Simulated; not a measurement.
# Ge2H3 (doublet): PBE, r2SCAN, PBE0, B3LYP, CAM-B3LYP over a scan of the distance Ge1–Ge2, cc-pVTZ, part 2 of 3

Gaussian basis; cc-pVTZ, all electrons in the functionals.

### Step 14. PBE0, 2.257 Å

Input file in.yaml:

```yaml
crystal:
  periodic: [false, false, false]
  atoms:
    - {symbol: Ge, position_ang: [-0.001962, 0.000000, 1.093842]}
    - {symbol: Ge, position_ang: [-0.001410, 0.000000, -1.163158]}
    - {symbol: H, position_ang: [1.500260, -0.000013, 1.474500]}
    - {symbol: H, position_ang: [-0.628620, 1.243483, 1.760487]}
    - {symbol: H, position_ang: [-0.628643, -1.243469, 1.760488]}
basis:
  gaussian: {orbitals: cc-pVTZ}
magnetization: {spin_polarized: true, initial_magnetization: 1}
hamiltonian: {xc: {name: PBE0}}
output: {forces: true, orbitals: {seedname: orbitals}}
```

Launch:

```console
dft run in.yaml --threads 2 --pin off --events-out ev --progress --plain --max-ram 16896MiB --backend cuda --devices 0, --max-vram 18GiB
```

Standard output, shortened:

```text
Functional definition: PBE0
  name "PBE0"
  cite "Adamo & Barone, J. Chem. Phys. 110, 6158 (1999) doi:10.1063/1.478522"
  cite "Perdew, Burke & Ernzerhof, Phys. Rev. Lett. 77, 3865 (1996) doi:10.1103/PhysRevLett.77.3865"
  parent pbe
[...]
1008 factors; their error is unknown
[...]
mean field -113071.14067920 eV, -4155.2877775889 hartree, gradient 5.9e-6 eV, S^2 0.754371; 3 other end points of the search recorded, 0 dependent functions left out
[...]
Atom 1 at    -0.001410     0.000000    -1.163158 Å, force     0.085522    -0.000002    -2.797506 eV/Å
Atom 2 at     1.500260    -0.000013     1.474500 Å, force     0.006840    -0.000000    -0.024797 eV/Å
Atom 3 at    -0.628620     1.243483     1.760487 Å, force     0.023481    -0.015564     0.095997 eV/Å
Atom 4 at    -0.628643    -1.243469     1.760488 Å, force     0.023481     0.015564     0.095997 eV/Å
Dipole moment:    -0.028876     0.000000    -0.011722 e Å
```

Wall time 3.9 s (1 × H100 (card shared with other runs) with 2 threads of AMD EPYC 7R13, shared host); peak host memory 0.84 GiB.

From the report: ⟨S²⟩ of the determinant 0.754 (pure doublet: 0.75).

### Step 15. PBE0, 2.489 Å

Input file in.yaml:

```yaml
crystal:
  periodic: [false, false, false]
  atoms:
    - {symbol: Ge, position_ang: [-0.001989, 0.000001, 1.207499]}
    - {symbol: Ge, position_ang: [-0.001381, -0.000001, -1.281547]}
    - {symbol: H, position_ang: [1.500233, -0.000013, 1.588157]}
    - {symbol: H, position_ang: [-0.628647, 1.243483, 1.874144]}
    - {symbol: H, position_ang: [-0.628670, -1.243469, 1.874145]}
basis:
  gaussian: {orbitals: cc-pVTZ}
magnetization: {spin_polarized: true, initial_magnetization: 1}
hamiltonian: {xc: {name: PBE0}}
output: {orbitals: {seedname: orbitals}}
```

Launched as before.

Standard output, shortened:

```text
Functional definition: PBE0
  name "PBE0"
  cite "Adamo & Barone, J. Chem. Phys. 110, 6158 (1999) doi:10.1063/1.478522"
  cite "Perdew, Burke & Ernzerhof, Phys. Rev. Lett. 77, 3865 (1996) doi:10.1103/PhysRevLett.77.3865"
  parent pbe
[...]
1008 factors; their error is unknown
[...]
mean field -113071.42602689 eV, -4155.2982639229 hartree, gradient 6.1e-6 eV, S^2 0.754283; 3 other end points of the search recorded, 0 dependent functions left out
reference -113071.42605465 eV, -4155.2982649432 hartree; 34, 33 occupied and 94, 95 virtual orbitals, 1008 factors
Total energy: -113071.42605465 eV, -4155.2982649432 hartree
```

Run time: 2.2 s. Hardware: 1 × H100 (card shared with other runs) with 2 threads of AMD EPYC 7R13, shared host; peak host memory 0.84 GiB.

From the report: ⟨S²⟩ of the determinant 0.754 (pure doublet: 0.75).

Orbitals, density, ELF and potential are computed afterwards from the orbital file.

Frontier orbitals at PBE0/cc-pVTZ (alpha spin), with the share of their density that lies nearest to each atom:

```tsv
orbital	energy (eV)	lies on
HOMO	-5.52	Ge2 90 %
LUMO	-3.42	Ge2 89 %
```

ELF in a plane through or near 2 of the atoms.

Ten even steps from ' ' (0.00) to '@' (0.99):
```
                                                        
                                                        
                                                        
                  ::++++--..          ..::::..          
                ==##@@@@%%++..      ::==******==..      
              ::##@@@@@@@@%%::....::++##%%%%%%%%++::    
              ::##@@@@@@@@%%--::::--**##%%@@@@%%##==..  
              ..**%%@@@@##++--==++++**++**##@@@@%%##::  
                ::++**==..::..::####::..::::**%%%%%%--  
                ..::::..++++**::##**..++**++--%%@@%%==..
                ..::::..**++**::##**..**++**--%%@@%%==..
                --++**==::--::::####::::--::**%%%%%%--  
              ..**%%@@@@##++--==++++**++++##%%@@%%##::  
              ::##@@@@@@@@%%--::::--**##%%@@@@%%##==..  
              ::##@@@@@@@@%%::....::++##%%%%%%%%++::    
                ==##@@@@%%++..      ::==******==..      
                  ::++++--..          ..::::..          
                                                        
                                                        
                                                        
```
The map spans 9.9 Å across and 7.7 Å up, centred on the molecule. Atoms in the plane (x, y in Å): Ge1 (-0.2, 0.0), Ge2 (2.3, 0.0).

On the surface of density 0.002 e/bohr³ the electrostatic potential runs from -0.16 to 2.50 V.

The spin density lies nearest to Ge2 90 %.

### Step 16. PBE0, 2.719 Å

Input file in.yaml:

```yaml
crystal:
  periodic: [false, false, false]
  atoms:
    - {symbol: Ge, position_ang: [-0.002017, 0.000001, 1.320132]}
    - {symbol: Ge, position_ang: [-0.001353, -0.000001, -1.398868]}
    - {symbol: H, position_ang: [1.500205, -0.000013, 1.700790]}
    - {symbol: H, position_ang: [-0.628675, 1.243483, 1.986777]}
    - {symbol: H, position_ang: [-0.628698, -1.243469, 1.986778]}
basis:
  gaussian: {orbitals: cc-pVTZ}
magnetization: {spin_polarized: true, initial_magnetization: 1}
hamiltonian: {xc: {name: PBE0}}
output: {forces: true, orbitals: {seedname: orbitals}}
```

Same command.

Standard output, shortened:

```text
Functional definition: PBE0
  name "PBE0"
  cite "Adamo & Barone, J. Chem. Phys. 110, 6158 (1999) doi:10.1063/1.478522"
  cite "Perdew, Burke & Ernzerhof, Phys. Rev. Lett. 77, 3865 (1996) doi:10.1103/PhysRevLett.77.3865"
  parent pbe
[...]
1008 factors; their error is unknown
[...]
mean field -113071.27262764 eV, -4155.2926266045 hartree, gradient 4.8e-6 eV, S^2 0.754822; 3 other end points of the search recorded, 0 dependent functions left out
[...]
Atom 1 at    -0.001353    -0.000001    -1.398868 Å, force    -0.040020     0.000001     1.190435 eV/Å
Atom 2 at     1.500205    -0.000013     1.700790 Å, force    -0.044473     0.000000    -0.008323 eV/Å
Atom 3 at    -0.628675     1.243483     1.986777 Å, force    -0.006420    -0.011058    -0.075828 eV/Å
Atom 4 at    -0.628698    -1.243469     1.986778 Å, force    -0.006419     0.011058    -0.075828 eV/Å
Dipole moment:    -0.027113     0.000000    -0.227522 e Å
```

Wall time 2.5 s (1 × H100 (card shared with other runs) with 2 threads of AMD EPYC 7R13, shared host); peak host memory 0.84 GiB.

From the report: ⟨S²⟩ of the determinant 0.755 (pure doublet: 0.75).

From 2.489 Å: +0.153 eV.

The fields below are evaluated on a grid from the run's orbitals.

Frontier orbitals at PBE0/cc-pVTZ (alpha spin), with the share of their density that lies nearest to each atom:

```tsv
orbital	energy (eV)	lies on
HOMO	-5.56	Ge2 93 %
LUMO	-3.45	Ge2 92 %
```

ELF in a plane through or near 2 of the atoms.

Ten even steps from ' ' (0.00) to '@' (0.98):
```
                                                        
                                                        
                                                        
                  ::==++==..          ..::::..          
                ==##@@@@%%==..      ::==******==::      
              ..##@@@@@@@@##--..  ..==**%%%%%%%%**::    
              ::##@@@@@@@@##==::::--++##%%@@@@%%##==..  
              ..++%%@@@@##==--==++++********%%@@%%**--  
                ::==**--..::..--####--..::::==%%%%##==  
                ....::..++##**::####::==++**::##%%##++  
                  ..::..**--##::####::++++**::##%%##++  
                ::==**--::--::--####--::--::==%%%%##==  
              ..++%%@@@@##==--==++++****++**%%@@%%**--  
              ::##@@@@@@@@##==::::--++##%%@@@@%%##==..  
              ..##@@@@@@@@##--..  ..==**%%%%%%##**::    
                ==##@@@@%%==..      ::==******==::      
                  ..==++==            ..::::..          
                                                        
                                                        
                                                        
```
The map spans 10.2 Å across and 7.7 Å up, centred on the molecule. Atoms in the plane (x, y in Å): Ge1 (-0.2, 0.0), Ge2 (2.5, 0.0).

On the surface of density 0.002 e/bohr³ the electrostatic potential runs from -0.19 to 2.59 V.

The spin density lies nearest to Ge2 92 %.

### Step 17. PBE0, 3.481 Å

Input file in.yaml:

```yaml
crystal:
  periodic: [false, false, false]
  atoms:
    - {symbol: Ge, position_ang: [-0.002108, 0.000001, 1.693363]}
    - {symbol: Ge, position_ang: [-0.001258, -0.000001, -1.787636]}
    - {symbol: H, position_ang: [1.500114, -0.000013, 2.074021]}
    - {symbol: H, position_ang: [-0.628766, 1.243483, 2.360008]}
    - {symbol: H, position_ang: [-0.628789, -1.243469, 2.360009]}
basis:
  gaussian: {orbitals: cc-pVTZ}
magnetization: {spin_polarized: true, initial_magnetization: 1}
hamiltonian: {xc: {name: PBE0}}
output: {orbitals: {seedname: orbitals}}
```

The command is unchanged.

Standard output, shortened:

```text
Functional definition: PBE0
  name "PBE0"
  cite "Adamo & Barone, J. Chem. Phys. 110, 6158 (1999) doi:10.1063/1.478522"
  cite "Perdew, Burke & Ernzerhof, Phys. Rev. Lett. 77, 3865 (1996) doi:10.1103/PhysRevLett.77.3865"
  parent pbe
[...]
1008 factors; their error is unknown
[...]
mean field -113070.01466022 eV, -4155.2463971543 hartree, gradient 5.4e-6 eV, S^2 0.841797; 5 other end points of the search recorded, 0 dependent functions left out
reference -113070.01469078 eV, -4155.2463982775 hartree; 34, 33 occupied and 94, 95 virtual orbitals, 1008 factors
Total energy: -113070.01469078 eV, -4155.2463982775 hartree
```

Wall time 4.2 s (1 × H100 (card shared with other runs) with 2 threads of AMD EPYC 7R13, shared host); peak host memory 0.84 GiB.

From the report: ⟨S²⟩ of the determinant 0.842 (pure doublet: 0.75).

From 2.489 Å: +1.411 eV.

### Step 18. PBE0, 4.697 Å

Input file in.yaml:

```yaml
crystal:
  periodic: [false, false, false]
  atoms:
    - {symbol: Ge, position_ang: [-0.050006, 0.000000, 0.596610]}
    - {symbol: Ge, position_ang: [-0.048859, 0.000000, -4.100390]}
    - {symbol: H, position_ang: [1.452216, -0.000013, 0.977268]}
    - {symbol: H, position_ang: [-0.676664, 1.243482, 1.263255]}
    - {symbol: H, position_ang: [-0.676687, -1.243470, 1.263256]}
basis:
  gaussian: {orbitals: cc-pVTZ}
magnetization: {spin_polarized: true, initial_magnetization: 1}
hamiltonian: {xc: {name: PBE0}}
output: {orbitals: {seedname: orbitals}}
```

Launched as before.

Standard output, shortened:

```text
Functional definition: PBE0
  name "PBE0"
  cite "Adamo & Barone, J. Chem. Phys. 110, 6158 (1999) doi:10.1063/1.478522"
  cite "Perdew, Burke & Ernzerhof, Phys. Rev. Lett. 77, 3865 (1996) doi:10.1103/PhysRevLett.77.3865"
  parent pbe
[...]
1008 factors; their error is unknown
[...]
mean field -113069.17661930 eV, -4155.2155997187 hartree, gradient 1.0e-6 eV, S^2 1.656807; 11 other end points of the search recorded, 0 dependent functions left out
reference -113069.17665358 eV, -4155.2156009786 hartree; 34, 33 occupied and 94, 95 virtual orbitals, 1008 factors
Total energy: -113069.17665358 eV, -4155.2156009786 hartree
```

It took 14 s on 1 × H100 (card shared with other runs) with 2 threads of AMD EPYC 7R13, shared host; peak host memory 0.84 GiB.

From the report: ⟨S²⟩ of the determinant 1.657 (pure doublet: 0.75). The determinant of PBE0 (⟨S²⟩ 1.66) is far from a pure spin state, so its energy mixes those of several spin states; that is harmless only where they are near-degenerate.

From 2.489 Å: +2.249 eV.

### Step 19. PBE0, 6.628 Å

Input file in.yaml:

```yaml
crystal:
  periodic: [false, false, false]
  atoms:
    - {symbol: Ge, position_ang: [-0.050100, 0.000000, 0.982810]}
    - {symbol: Ge, position_ang: [-0.048481, 0.000000, -5.645190]}
    - {symbol: H, position_ang: [1.452122, -0.000013, 1.363468]}
    - {symbol: H, position_ang: [-0.676758, 1.243482, 1.649455]}
    - {symbol: H, position_ang: [-0.676781, -1.243470, 1.649456]}
basis:
  gaussian: {orbitals: cc-pVTZ}
magnetization: {spin_polarized: true, initial_magnetization: 1}
hamiltonian: {xc: {name: PBE0}}
output: {orbitals: {seedname: orbitals}}
```

The command is unchanged.

Standard output, shortened:

```text
Functional definition: PBE0
  name "PBE0"
  cite "Adamo & Barone, J. Chem. Phys. 110, 6158 (1999) doi:10.1063/1.478522"
  cite "Perdew, Burke & Ernzerhof, Phys. Rev. Lett. 77, 3865 (1996) doi:10.1103/PhysRevLett.77.3865"
  parent pbe
[...]
788 factors; integrals over basis functions are off by at most 9.6e-4 eV
[...]
mean field -113069.09080587 eV, -4155.2124461334 hartree, gradient 4.1e-6 eV, S^2 1.754106; 12 other end points of the search recorded, 0 dependent functions left out
reference -113069.09084324 eV, -4155.2124475065 hartree; 34, 33 occupied and 94, 95 virtual orbitals, 788 factors
Total energy: -113069.09084324 eV, -4155.2124475065 hartree
```

Run time: 9.5 s. Hardware: 1 × H100 (card shared with other runs) with 2 threads of AMD EPYC 7R13, shared host; peak host memory 0.82 GiB.

From the report: ⟨S²⟩ of the determinant 1.754 (pure doublet: 0.75). The determinant of PBE0 (⟨S²⟩ 1.75) is far from a pure spin state, so its energy mixes those of several spin states; that is harmless only where they are near-degenerate.

From 2.489 Å: +2.335 eV.

### Step 20. B3LYP, 2.257 Å

Input file in.yaml:

```yaml
crystal:
  periodic: [false, false, false]
  atoms:
    - {symbol: Ge, position_ang: [-0.001962, 0.000000, 1.093842]}
    - {symbol: Ge, position_ang: [-0.001410, 0.000000, -1.163158]}
    - {symbol: H, position_ang: [1.500260, -0.000013, 1.474500]}
    - {symbol: H, position_ang: [-0.628620, 1.243483, 1.760487]}
    - {symbol: H, position_ang: [-0.628643, -1.243469, 1.760488]}
basis:
  gaussian: {orbitals: cc-pVTZ}
magnetization: {spin_polarized: true, initial_magnetization: 1}
hamiltonian: {xc: {name: B3LYP}}
```

Same command.

Standard output, shortened:

```text
Functional definition: B3LYP
  name "B3LYP"
  cite "Stephens, Devlin, Chabalowski & Frisch, J. Phys. Chem. 98, 11623 (1994) doi:10.1021/j100096a001"
  cite "Becke, Phys. Rev. A 38, 3098 (1988) doi:10.1103/PhysRevA.38.3098"
  cite "Lee, Yang & Parr, Phys. Rev. B 37, 785 (1988) doi:10.1103/PhysRevB.37.785"
  cite "Vosko, Wilk & Nusair, Can. J. Phys. 58, 1200 (1980) doi:10.1139/p80-159"
[...]
1008 factors; their error is unknown
[...]
mean field -113088.16804686 eV, -4155.9135218088 hartree, gradient 4.5e-6 eV, S^2 0.752830; 6 other end points of the search recorded, 0 dependent functions left out
reference -113088.16827099 eV, -4155.9135300453 hartree; 34, 33 occupied and 94, 95 virtual orbitals, 1008 factors
Total energy: -113088.16827099 eV, -4155.9135300453 hartree
```

Wall time 3.9 s (1 × H100 (card shared with other runs) with 2 threads of AMD EPYC 7R13, shared host); peak host memory 0.84 GiB.

From the report: ⟨S²⟩ of the determinant 0.753 (pure doublet: 0.75).

### Step 21. B3LYP, 2.489 Å

Input file in.yaml:

```yaml
crystal:
  periodic: [false, false, false]
  atoms:
    - {symbol: Ge, position_ang: [-0.001989, 0.000001, 1.207499]}
    - {symbol: Ge, position_ang: [-0.001381, -0.000001, -1.281547]}
    - {symbol: H, position_ang: [1.500233, -0.000013, 1.588157]}
    - {symbol: H, position_ang: [-0.628647, 1.243483, 1.874144]}
    - {symbol: H, position_ang: [-0.628670, -1.243469, 1.874145]}
basis:
  gaussian: {orbitals: cc-pVTZ}
magnetization: {spin_polarized: true, initial_magnetization: 1}
hamiltonian: {xc: {name: B3LYP}}
```

Launched as before.

Standard output, shortened:

```text
Functional definition: B3LYP
  name "B3LYP"
  cite "Stephens, Devlin, Chabalowski & Frisch, J. Phys. Chem. 98, 11623 (1994) doi:10.1021/j100096a001"
  cite "Becke, Phys. Rev. A 38, 3098 (1988) doi:10.1103/PhysRevA.38.3098"
  cite "Lee, Yang & Parr, Phys. Rev. B 37, 785 (1988) doi:10.1103/PhysRevB.37.785"
  cite "Vosko, Wilk & Nusair, Can. J. Phys. 58, 1200 (1980) doi:10.1139/p80-159"
[...]
1008 factors; their error is unknown
[...]
mean field -113088.49325332 eV, -4155.9254729258 hartree, gradient 7.0e-6 eV, S^2 0.752742; 6 other end points of the search recorded, 0 dependent functions left out
reference -113088.49348116 eV, -4155.9254812984 hartree; 34, 33 occupied and 94, 95 virtual orbitals, 1008 factors
Total energy: -113088.49348116 eV, -4155.9254812984 hartree
```

Wall time 5 s (1 × H100 (card shared with other runs) with 2 threads of AMD EPYC 7R13, shared host); peak host memory 0.84 GiB.

From the report: ⟨S²⟩ of the determinant 0.753 (pure doublet: 0.75).

### Step 22. B3LYP, 2.719 Å

Input file in.yaml:

```yaml
crystal:
  periodic: [false, false, false]
  atoms:
    - {symbol: Ge, position_ang: [-0.002017, 0.000001, 1.320132]}
    - {symbol: Ge, position_ang: [-0.001353, -0.000001, -1.398868]}
    - {symbol: H, position_ang: [1.500205, -0.000013, 1.700790]}
    - {symbol: H, position_ang: [-0.628675, 1.243483, 1.986777]}
    - {symbol: H, position_ang: [-0.628698, -1.243469, 1.986778]}
basis:
  gaussian: {orbitals: cc-pVTZ}
magnetization: {spin_polarized: true, initial_magnetization: 1}
hamiltonian: {xc: {name: B3LYP}}
```

The command is unchanged.

Standard output, shortened:

```text
Functional definition: B3LYP
  name "B3LYP"
  cite "Stephens, Devlin, Chabalowski & Frisch, J. Phys. Chem. 98, 11623 (1994) doi:10.1021/j100096a001"
  cite "Becke, Phys. Rev. A 38, 3098 (1988) doi:10.1103/PhysRevA.38.3098"
  cite "Lee, Yang & Parr, Phys. Rev. B 37, 785 (1988) doi:10.1103/PhysRevB.37.785"
  cite "Vosko, Wilk & Nusair, Can. J. Phys. 58, 1200 (1980) doi:10.1139/p80-159"
[...]
1008 factors; their error is unknown
[...]
mean field -113088.38040056 eV, -4155.9213256631 hartree, gradient 5.3e-6 eV, S^2 0.753019; 6 other end points of the search recorded, 0 dependent functions left out
reference -113088.38063232 eV, -4155.9213341801 hartree; 34, 33 occupied and 94, 95 virtual orbitals, 1008 factors
Total energy: -113088.38063232 eV, -4155.9213341801 hartree
```

Wall time 8 s (1 × H100 (card shared with other runs) with 2 threads of AMD EPYC 7R13, shared host); peak host memory 0.84 GiB.

From the report: ⟨S²⟩ of the determinant 0.753 (pure doublet: 0.75).

From 2.489 Å: +0.113 eV.

### Step 23. B3LYP, 3.481 Å

Input file in.yaml:

```yaml
crystal:
  periodic: [false, false, false]
  atoms:
    - {symbol: Ge, position_ang: [-0.002108, 0.000001, 1.693363]}
    - {symbol: Ge, position_ang: [-0.001258, -0.000001, -1.787636]}
    - {symbol: H, position_ang: [1.500114, -0.000013, 2.074021]}
    - {symbol: H, position_ang: [-0.628766, 1.243483, 2.360008]}
    - {symbol: H, position_ang: [-0.628789, -1.243469, 2.360009]}
basis:
  gaussian: {orbitals: cc-pVTZ}
magnetization: {spin_polarized: true, initial_magnetization: 1}
hamiltonian: {xc: {name: B3LYP}}
```

The command is unchanged.

Standard output, shortened:

```text
Functional definition: B3LYP
  name "B3LYP"
  cite "Stephens, Devlin, Chabalowski & Frisch, J. Phys. Chem. 98, 11623 (1994) doi:10.1021/j100096a001"
  cite "Becke, Phys. Rev. A 38, 3098 (1988) doi:10.1103/PhysRevA.38.3098"
  cite "Lee, Yang & Parr, Phys. Rev. B 37, 785 (1988) doi:10.1103/PhysRevB.37.785"
  cite "Vosko, Wilk & Nusair, Can. J. Phys. 58, 1200 (1980) doi:10.1139/p80-159"
[...]
1008 factors; their error is unknown
[...]
mean field -113087.23761588 eV, -4155.8793291009 hartree, gradient 9.6e-6 eV, S^2 0.780383; 8 other end points of the search recorded, 0 dependent functions left out
reference -113087.23786180 eV, -4155.8793381381 hartree; 34, 33 occupied and 94, 95 virtual orbitals, 1008 factors
Total energy: -113087.23786180 eV, -4155.8793381381 hartree
```

Run time: 3.6 s. Hardware: 1 × H100 (card shared with other runs) with 2 threads of AMD EPYC 7R13, shared host; peak host memory 0.84 GiB.

From the report: ⟨S²⟩ of the determinant 0.780 (pure doublet: 0.75).

From 2.489 Å: +1.256 eV.

### Step 24. B3LYP, 4.697 Å

Input file in.yaml:

```yaml
crystal:
  periodic: [false, false, false]
  atoms:
    - {symbol: Ge, position_ang: [-0.050006, 0.000000, 0.596610]}
    - {symbol: Ge, position_ang: [-0.048859, 0.000000, -4.100390]}
    - {symbol: H, position_ang: [1.452216, -0.000013, 0.977268]}
    - {symbol: H, position_ang: [-0.676664, 1.243482, 1.263255]}
    - {symbol: H, position_ang: [-0.676687, -1.243470, 1.263256]}
basis:
  gaussian: {orbitals: cc-pVTZ}
magnetization: {spin_polarized: true, initial_magnetization: 1}
hamiltonian: {xc: {name: B3LYP}}
```

The command is unchanged.

Standard output, shortened:

```text
Functional definition: B3LYP
  name "B3LYP"
  cite "Stephens, Devlin, Chabalowski & Frisch, J. Phys. Chem. 98, 11623 (1994) doi:10.1021/j100096a001"
  cite "Becke, Phys. Rev. A 38, 3098 (1988) doi:10.1103/PhysRevA.38.3098"
  cite "Lee, Yang & Parr, Phys. Rev. B 37, 785 (1988) doi:10.1103/PhysRevB.37.785"
  cite "Vosko, Wilk & Nusair, Can. J. Phys. 58, 1200 (1980) doi:10.1139/p80-159"
[...]
1008 factors; their error is unknown
[...]
mean field -113086.33503198 eV, -4155.8461597542 hartree, gradient 5.1e-6 eV, S^2 1.601870; 14 other end points of the search recorded, 0 dependent functions left out
reference -113086.33529804 eV, -4155.8461695319 hartree; 34, 33 occupied and 94, 95 virtual orbitals, 1008 factors
Total energy: -113086.33529804 eV, -4155.8461695319 hartree
```

It took 19 s on 1 × H100 (card shared with other runs) with 2 threads of AMD EPYC 7R13, shared host; peak host memory 0.83 GiB.

From the report: ⟨S²⟩ of the determinant 1.602 (pure doublet: 0.75). The determinant of B3LYP (⟨S²⟩ 1.60) is far from a pure spin state, so its energy mixes those of several spin states; that is harmless only where they are near-degenerate.

From 2.489 Å: +2.158 eV.

[end of part 2 of 3]
